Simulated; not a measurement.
# Excited configurations of Sn

How tightly is the outer electron of Sn held in higher orbitals? Ground state, ion and excited configurations are run in turn.

Method: scalar-relativistic Kohn-Sham, PBE, spin-polarised, spherical densities, finite nucleus; open shells are filled with parallel spins first. Code: a radial shooting solver on a logarithmic mesh, Libxc functionals.

2 further runs of the same task are left out: 2 that didn't finish.

**1. The system**

| Quantity | Value |
| --- | --- |
| element | tin (Z = 50) |
| charge | 0 |
| electrons | 50 |
| configuration | [Kr] 4d10 5s2 5p2 |
| nuclear rms radius | 4.6519 fm |

Outer shells as boxes (Hund's rule):

Sn
```
[Kr] core
4d [↑↓][↑↓][↑↓][↑↓][↑↓]
5s [↑↓]
5p [↑ ][↑ ][  ]
```

**2. Ground configuration: [Kr] 4d10 5s2 5p2**

The run's settings:

```text
Z 50
configuration [Kr] 4d10 5s2 5p2
relativity scalar-relativistic
functional pbe,pbe
spin polarised
nucleus finite rms 4.6519 fm
c 137.035999084
```

**3. The ion: [Kr] 4d10 5s2 5p1**

The run's settings:

```text
Z 50
configuration [Kr] 4d10 5s2 5p1
relativity scalar-relativistic
functional pbe,pbe
spin polarised
nucleus finite rms 4.6519 fm
c 137.035999084
```

**4. Outer electron in 4f: [Kr] 4d10 5s2 5p1 4f1**

The run's settings:

```text
Z 50
configuration [Kr] 4d10 5s2 5p1 4f1
relativity scalar-relativistic
functional pbe,pbe
spin polarised
nucleus finite rms 4.6519 fm
c 137.035999084
```

**5. Outer electron in 5d: [Kr] 4d10 5s2 5p1 5d1**

The run's settings:

```text
Z 50
configuration [Kr] 4d10 5s2 5p1 5d1
relativity scalar-relativistic
functional pbe,pbe
spin polarised
nucleus finite rms 4.6519 fm
c 137.035999084
```

**6. Outer electron in 5f: [Kr] 4d10 5s2 5p1 5f1**

The run's settings:

```text
Z 50
configuration [Kr] 4d10 5s2 5p1 5f1
relativity scalar-relativistic
functional pbe,pbe
spin polarised
nucleus finite rms 4.6519 fm
c 137.035999084
```

**7. Outer electron in 6s: [Kr] 4d10 5s2 5p1 6s1**

The run's settings:

```text
Z 50
configuration [Kr] 4d10 5s2 5p1 6s1
relativity scalar-relativistic
functional pbe,pbe
spin polarised
nucleus finite rms 4.6519 fm
c 137.035999084
```

**8. Outer electron in 6p: [Kr] 4d10 5s2 5p1 6p1**

The run's settings:

```text
Z 50
configuration [Kr] 4d10 5s2 5p1 6p1
relativity scalar-relativistic
functional pbe,pbe
spin polarised
nucleus finite rms 4.6519 fm
c 137.035999084
```

**9. Outer electron in 6d: [Kr] 4d10 5s2 5p1 6d1**

The run's settings:

```text
Z 50
configuration [Kr] 4d10 5s2 5p1 6d1
relativity scalar-relativistic
functional pbe,pbe
spin polarised
nucleus finite rms 4.6519 fm
c 137.035999084
```

**10. Outer electron in 6f: [Kr] 4d10 5s2 5p1 6f1**

The run's settings:

```text
Z 50
configuration [Kr] 4d10 5s2 5p1 6f1
relativity scalar-relativistic
functional pbe,pbe
spin polarised
nucleus finite rms 4.6519 fm
c 137.035999084
```

**11. Outer electron in 7p: [Kr] 4d10 5s2 5p1 7p1**

The run's settings:

```text
Z 50
configuration [Kr] 4d10 5s2 5p1 7p1
relativity scalar-relativistic
functional pbe,pbe
spin polarised
nucleus finite rms 4.6519 fm
c 137.035999084
```

**12. Outer electron in 7d: [Kr] 4d10 5s2 5p1 7d1**

The run's settings:

```text
Z 50
configuration [Kr] 4d10 5s2 5p1 7d1
relativity scalar-relativistic
functional pbe,pbe
spin polarised
nucleus finite rms 4.6519 fm
c 137.035999084
```

Q: Predict the outcome of this session. Wanted: for each run, outer orbital; excitation; binding; n*; quantum defect; <r>.

The runs gave:

| outer orbital | excitation (eV) | binding (eV) | n* | quantum defect | <r> (bohr) |
| --- | --- | --- | --- | --- | --- |
| 4f | 6.337 | 0.972 | 3.742 | 0.258 | 16.47 |
| 5d | 5.366 | 1.943 | 2.646 | 2.354 | 8.077 |
| 5f | 6.625 | 0.684 | 4.460 | 0.540 | 27.79 |
| 6s | 4.125 | 3.184 | 2.067 | 3.933 | 6.948 |
| 6p | 5.105 | 2.204 | 2.484 | 3.516 | 9.199 |
| 6d | 6.082 | 1.227 | 3.331 | 2.669 | 15.73 |
| 6f | 6.806 | 0.503 | 5.200 | 0.800 | 41.48 |
| 7p | 6.063 | 1.246 | 3.304 | 3.696 | 17.52 |
| 7d | 6.512 | 0.797 | 4.131 | 2.869 | 26.29 |

What this shows: Binding is E(ion) − E, and n* = 1/√(2·binding) in atomic units. The Δ-SCF energy to the ion that was run is 7.309 eV (NIST's first ionisation energy, to the ion's ground state: 7.344 eV, measured). Mean quantum defects: f 0.53, d 2.63, s 3.93, p 3.61. They fall with l, since high-l orbitals stay out of the core. Self-interaction in the functional shifts them, so they are the method's values and not measured ones. Open shells are spherical and high-spin; term and fine-structure splittings are not resolved. Spin-orbit splitting is averaged out at the scalar-relativistic level.

**Sources of the measured values.**

NIST reports: ionisation energy of Sn 7.34392 eV.

Timing: 11 timed runs behind this needed 0.24 to 0.8 s of wall time each (median 0.4 s), on one thread (processor not recorded).
